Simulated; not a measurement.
# Sr: a two-dimensional strain map, part 3 of 3

The task, for Sr: map the energy over biaxial and axial strain.

DFT PBEsol, scalar-relativistic, plane waves, PAW. Earlier steps stand in the parts before.

### Step 20. At p = 0.025, q = 0.000

File input.yaml:

```yaml
crystal:
  lattice:
    - [0.0, 3.11840875, 3.04235]
    - [3.11840875, 0.0, 3.04235]
    - [3.11840875, 3.11840875, 0.0]
  atoms:
    - { symbol: Sr, position: [0.0, 0.0, 0.0] }
basis:
  ecutwfc: 420
kpoints:
  mp_grid: { grid: [10, 10, 10] }
hamiltonian:
  xc: pbesol
scf:
  occupations: { method: gaussian, width: 0.03 }
output:
  forces: true
  stress: true
  eigenvalues: true
```

On the command line:

```sh
> dft run input.yaml --threads 1 --pin off --max-ram 2560MiB --backend cpu --events-out ev --progress --plain --runs-dir out
```

Standard output, shortened:

```text
[...]
SCF converged after 6 iterations
Free energy (F): -3492.178837 eV
[...]
E sigma→0 (E₀):  -3492.178239 eV
Entropy (-TS):   -0.001196 eV (-1.196 meV/atom)
Fermi energy:    4.514616 eV
[...]
--- Forces (eV/Å), atoms counted from 1 ---
  atom   1  Sr     0.00000000    -0.00000000     0.00000000
[...]
--- Stress (GPa, compression-positive) ---
       -1.289858      -0.000000       0.000000
       -0.000000      -1.289858       0.000000
        0.000000       0.000000      -1.257637
  P = ⅓ Tr σ = -1.2791 GPa (-12.791 kbar)
--- Band table (eV; the first three rows and the last of 102) ---
  k-point 0: bands = ["-32.1737", "-14.0844", "-14.0844", "-14.0830", "0.9540", "6.7177", "6.7177", "6.8388", "8.0207"]
[...]
```

It took 0.89 s on 1 thread of AMD EPYC 9R45 (Zen 5), shared host; peak memory 0.4 GiB.

### Step 21. At p = 0.025, q = 0.050

input.yaml: that of step 20 with these lines changed.

```diff
@@ -2,4 +2,4 @@
   lattice:
-    - [0.0, 3.11840875, 3.04235]
-    - [3.11840875, 0.0, 3.04235]
+    - [0.0, 3.11840875, 3.1944675]
+    - [3.11840875, 0.0, 3.1944675]
     - [3.11840875, 3.11840875, 0.0]
```

On the command line:

```sh
> dft run input.yaml --threads 1 --pin off --max-ram 2560MiB --backend cpu --events-out ev --progress --plain --runs-dir out
```

Standard output, shortened:

```text
Warning: RAYON_NUM_THREADS=1 ignored (pool sized by the plan → 1); use --threads N
[...]
[... 3 set-up lines as earlier in the session ...]
[...]
Crystal: 1 atoms, lattice volume = 62.129 Å³
Basis set: ecut = 420 eV, 1243 PW (Γ), exchange–correlation on 60×60×60 points (8 copies of the dense FFT grid, shifted against one another)
[...]
Fermi energy:    4.201463 eV
[...]
--- Forces (eV/Å), atoms counted from 1 ---
  atom   1  Sr     0.00000000    -0.00000000     0.00000000
[...]
--- Stress (GPa, compression-positive) ---
       -1.591742      -0.000000       0.000000
       -0.000000      -1.591742       0.000000
        0.000000       0.000000      -1.638329
  P = ⅓ Tr σ = -1.6073 GPa (-16.073 kbar)
--- Band table (eV; the first three rows and the last of 102) ---
  k-point 0: bands = ["-32.5831", "-14.4979", "-14.4974", "-14.4974", "0.7252", "6.3190", "6.4363", "6.4363", "7.5913"]
[...]
```

Wall time 1 s (1 thread of AMD EPYC 9R45 (Zen 5), shared host); peak memory 0.4 GiB.

### Step 22. Point p = 0.050, q = -0.025

input.yaml: that of step 21 with these lines changed.

```diff
@@ -2,5 +2,5 @@
   lattice:
-    - [0.0, 3.11840875, 3.1944675]
-    - [3.11840875, 0.0, 3.1944675]
-    - [3.11840875, 3.11840875, 0.0]
+    - [0.0, 3.1944675, 2.96629125]
+    - [3.1944675, 0.0, 2.96629125]
+    - [3.1944675, 3.1944675, 0.0]
   atoms:
```

On the command line:

```sh
> dft run input.yaml --threads 1 --pin off --max-ram 2560MiB --backend cpu --events-out ev --progress --plain --runs-dir out
```

Standard output, shortened:

```text
[...]
SCF converged after 6 iterations
Free energy (F): -3492.165868 eV
[...]
E sigma→0 (E₀):  -3492.165305 eV
Entropy (-TS):   -0.001126 eV (-1.126 meV/atom)
Fermi energy:    4.369627 eV
[...]
--- Forces (eV/Å), atoms counted from 1 ---
  atom   1  Sr     0.00000000     0.00000000     0.00000000
[...]
--- Stress (GPa, compression-positive) ---
       -1.506382       0.000000       0.000000
        0.000000      -1.506382       0.000000
        0.000000       0.000000      -1.355522
  P = ⅓ Tr σ = -1.4561 GPa (-14.561 kbar)
--- Band table (eV; the first three rows and the last of 102) ---
  k-point 0: bands = ["-32.3703", "-14.2836", "-14.2836", "-14.2798", "0.8457", "6.4888", "6.4888", "6.8318", "7.6263"]
[...]
```

Wall time 0.99 s (1 thread of AMD EPYC 9R45 (Zen 5), shared host); peak memory 0.4 GiB.

### Step 23. Point p = 0.050, q = 0.025

input.yaml: that of step 22 with these lines changed.

```diff
@@ -2,4 +2,4 @@
   lattice:
-    - [0.0, 3.1944675, 2.96629125]
-    - [3.1944675, 0.0, 2.96629125]
+    - [0.0, 3.1944675, 3.11840875]
+    - [3.1944675, 0.0, 3.11840875]
     - [3.1944675, 3.1944675, 0.0]
```

On the command line:

```sh
> dft run input.yaml --threads 1 --pin off --max-ram 2560MiB --backend cpu --events-out ev --progress --plain --runs-dir out
```

Standard output, shortened:

```text
Warning: RAYON_NUM_THREADS=1 ignored (pool sized by the plan → 1); use --threads N
[...]
[... 3 set-up lines as earlier in the session ...]
[...]
Crystal: 1 atoms, lattice volume = 63.644 Å³
Basis set: ecut = 420 eV, 1243 PW (Γ), exchange–correlation on 60×60×64 points (8 copies of the dense FFT grid, shifted against one another)
[...]
Fermi energy:    4.050877 eV
[...]
--- Forces (eV/Å), atoms counted from 1 ---
  atom   1  Sr    -0.00000000     0.00000000     0.00000000
[...]
--- Stress (GPa, compression-positive) ---
       -1.764271       0.000000       0.000000
        0.000000      -1.764271       0.000000
        0.000000       0.000000      -1.737275
  P = ⅓ Tr σ = -1.7553 GPa (-17.553 kbar)
--- Band table (eV; the first three rows and the last of 102) ---
  k-point 0: bands = ["-32.7803", "-14.6964", "-14.6964", "-14.6959", "0.6173", "6.1869", "6.1869", "6.2984", "7.3907"]
[...]
```

Run time: 1 s. Hardware: 1 thread of AMD EPYC 9R45 (Zen 5), shared host; peak memory 0.4 GiB.

### Step 24. p = -0.025, q = -0.025

input.yaml: that of step 23 with these lines changed.

```diff
@@ -2,5 +2,5 @@
   lattice:
-    - [0.0, 3.1944675, 3.11840875]
-    - [3.1944675, 0.0, 3.11840875]
-    - [3.1944675, 3.1944675, 0.0]
+    - [0.0, 2.96629125, 2.96629125]
+    - [2.96629125, 0.0, 2.96629125]
+    - [2.96629125, 2.96629125, 0.0]
   atoms:
```

On the command line:

```sh
> dft run input.yaml --threads 1 --pin off --max-ram 2560MiB --backend cpu --events-out ev --progress --plain --runs-dir out
```

Standard output, shortened:

```text
[...]
SCF converged after 6 iterations
Free energy (F): -3492.212554 eV
[...]
E sigma→0 (E₀):  -3492.212081 eV
Entropy (-TS):   -0.000945 eV (-0.945 meV/atom)
Fermi energy:    5.371218 eV
[...]
--- Forces (eV/Å), atoms counted from 1 ---
  atom   1  Sr    -0.00000000     0.00000000     0.00000000
[...]
--- Stress (GPa, compression-positive) ---
       -0.129528      -0.000000       0.000000
        0.000000      -0.129528       0.000000
        0.000000       0.000000      -0.129528
  P = ⅓ Tr σ = -0.1295 GPa (-1.295 kbar)
--- Band table (eV; the first three rows and the last of 47) ---
  k-point 0: bands = ["-31.0660", "-12.9568", "-12.9568", "-12.9568", "1.6115", "7.7443", "7.7443", "7.7443", "9.3061"]
[...]
```

Run time: 0.48 s. Hardware: 1 thread of AMD EPYC 9R45 (Zen 5), shared host; peak memory 0.35 GiB.

### Step 25. Point p = -0.025, q = 0.025

input.yaml: that of step 24 with these lines changed.

```diff
@@ -2,4 +2,4 @@
   lattice:
-    - [0.0, 2.96629125, 2.96629125]
-    - [2.96629125, 0.0, 2.96629125]
+    - [0.0, 2.96629125, 3.11840875]
+    - [2.96629125, 0.0, 3.11840875]
     - [2.96629125, 2.96629125, 0.0]
```

On the command line:

```sh
> dft run input.yaml --threads 1 --pin off --max-ram 2560MiB --backend cpu --events-out ev --progress --plain --runs-dir out
```

Standard output, shortened:

```text
[...]
SCF converged after 6 iterations
Free energy (F): -3492.204606 eV
[...]
E sigma→0 (E₀):  -3492.204046 eV
Entropy (-TS):   -0.001119 eV (-1.119 meV/atom)
Fermi energy:    5.030169 eV
[...]
--- Forces (eV/Å), atoms counted from 1 ---
  atom   1  Sr    -0.00000000    -0.00000000     0.00000000
[...]
--- Stress (GPa, compression-positive) ---
       -0.598500       0.000000       0.000000
        0.000000      -0.598500       0.000000
        0.000000       0.000000      -0.839412
  P = ⅓ Tr σ = -0.6788 GPa (-6.788 kbar)
--- Band table (eV; the first three rows and the last of 102) ---
  k-point 0: bands = ["-31.5184", "-13.4222", "-13.4167", "-13.4167", "1.3372", "7.1672", "7.4383", "7.4383", "8.5811"]
[...]
```

Run time: 0.88 s. Hardware: 1 thread of AMD EPYC 9R45 (Zen 5), shared host; peak memory 0.39 GiB.

### Step 26. At p = 0.025, q = -0.025

input.yaml: that of step 25 with these lines changed.

```diff
@@ -2,5 +2,5 @@
   lattice:
-    - [0.0, 2.96629125, 3.11840875]
-    - [2.96629125, 0.0, 3.11840875]
-    - [2.96629125, 2.96629125, 0.0]
+    - [0.0, 3.11840875, 2.96629125]
+    - [3.11840875, 0.0, 2.96629125]
+    - [3.11840875, 3.11840875, 0.0]
   atoms:
```

On the command line:

```sh
> dft run input.yaml --threads 1 --pin off --max-ram 2560MiB --backend cpu --events-out ev --progress --plain --runs-dir out
```

Standard output, shortened:

```text
[...]
SCF converged after 6 iterations
Free energy (F): -3492.189284 eV
[...]
E sigma→0 (E₀):  -3492.188574 eV
Entropy (-TS):   -0.001420 eV (-1.420 meV/atom)
Fermi energy:    4.688458 eV
[...]
--- Forces (eV/Å), atoms counted from 1 ---
  atom   1  Sr     0.00000000     0.00000000     0.00000000
[...]
--- Stress (GPa, compression-positive) ---
       -1.126595       0.000000       0.000000
        0.000000      -1.126595       0.000000
        0.000000       0.000000      -1.017310
  P = ⅓ Tr σ = -1.0902 GPa (-10.902 kbar)
--- Band table (eV; the first three rows and the last of 102) ---
  k-point 0: bands = ["-31.9584", "-13.8668", "-13.8668", "-13.8633", "1.0788", "6.8749", "6.8749", "7.1200", "8.1449"]
[...]
```

It took 0.87 s on 1 thread of AMD EPYC 9R45 (Zen 5), shared host; peak memory 0.39 GiB.

### Step 27. Point p = 0.025, q = 0.025

input.yaml: that of step 26 with these lines changed.

```diff
@@ -2,4 +2,4 @@
   lattice:
-    - [0.0, 3.11840875, 2.96629125]
-    - [3.11840875, 0.0, 2.96629125]
+    - [0.0, 3.11840875, 3.11840875]
+    - [3.11840875, 0.0, 3.11840875]
     - [3.11840875, 3.11840875, 0.0]
```

On the command line:

```sh
> dft run input.yaml --threads 1 --pin off --max-ram 2560MiB --backend cpu --events-out ev --progress --plain --runs-dir out
```

Standard output, shortened:

```text
[...]
SCF converged after 6 iterations
Free energy (F): -3492.166249 eV
[...]
E sigma→0 (E₀):  -3492.165580 eV
Entropy (-TS):   -0.001337 eV (-1.337 meV/atom)
Fermi energy:    4.350735 eV
[...]
--- Forces (eV/Å), atoms counted from 1 ---
  atom   1  Sr     0.00000000    -0.00000000    -0.00000000
[...]
--- Stress (GPa, compression-positive) ---
       -1.451581       0.000000      -0.000000
        0.000000      -1.451581      -0.000000
        0.000000      -0.000000      -1.451581
  P = ⅓ Tr σ = -1.4516 GPa (-14.516 kbar)
--- Band table (eV; the first three rows and the last of 47) ---
  k-point 0: bands = ["-32.3807", "-14.2934", "-14.2934", "-14.2934", "0.8364", "6.5725", "6.5725", "6.5725", "7.8973"]
[...]
```

Wall time 0.57 s (1 thread of AMD EPYC 9R45 (Zen 5), shared host); peak memory 0.35 GiB.

### Step 28. The scan collected

Energy above the undisturbed cell in meV/atom; points alike by symmetry are filled in, and a dash was not computed:

| p \ q | -0.050 | -0.025 | 0.000 | 0.025 | 0.050 |
| --- | --- | --- | --- | --- | --- |
| -0.050 | -4.6 | -10.7 | -13.0 | -11.3 | -6.1 |
| -0.025 | -13.8 | -14.1 | -11.6 | -6.1 | 2.3 |
| 0.000 | -11.2 | -6.8 | 0.0 | 8.9 | 20.2 |
| 0.025 | 0.5 | 9.2 | 19.6 | 32.2 | 46.4 |
| 0.050 | 20.2 | 32.6 | 46.5 | 62.3 | 79.9 |

Pressure in GPa:

| p \ q | -0.050 | -0.025 | 0.000 | 0.025 | 0.050 |
| --- | --- | --- | --- | --- | --- |
| -0.050 | 1.0 | 0.6 | 0.2 | -0.1 | -0.4 |
| -0.025 | 0.2 | -0.1 | -0.4 | -0.7 | -0.9 |
| 0.000 | -0.4 | -0.7 | -0.9 | -1.1 | -1.3 |
| 0.025 | -0.9 | -1.1 | -1.3 | -1.5 | -1.6 |
| 0.050 | -1.3 | -1.5 | -1.6 | -1.8 | -1.9 |

Gap on the mesh in eV:

```
 p \ q  -0.050  -0.025  0.000  0.025  0.050
-0.050    0.02    0.00   0.00   0.00   0.00
-0.025    0.00    0.00   0.00   0.00   0.00
 0.000    0.00    0.00   0.00   0.00   0.00
 0.025    0.00    0.00   0.00   0.00   0.00
 0.050    0.00    0.00   0.00   0.00   0.00
```

### Step 29. Outcome

What follows sums up all 3 parts.

| quantity | value |
| --- | --- |
| highest point | 79.9 meV/atom at (p, q) = (0.050, 0.050) |
| lowest point away from the origin | -14.1 meV/atom at (-0.025, -0.025) |

What this shows: Of the points run, the lowest is (-0.025, -0.025), 14.1 meV/atom below the undisturbed cell, which was taken as given and not relaxed at this level. At |p| = |q| = 0.050, points where p and q have the same sign cost 37.7 meV/atom on average, those of opposite sign 7.0: stretching in the plane is cheaper with a contraction along z.
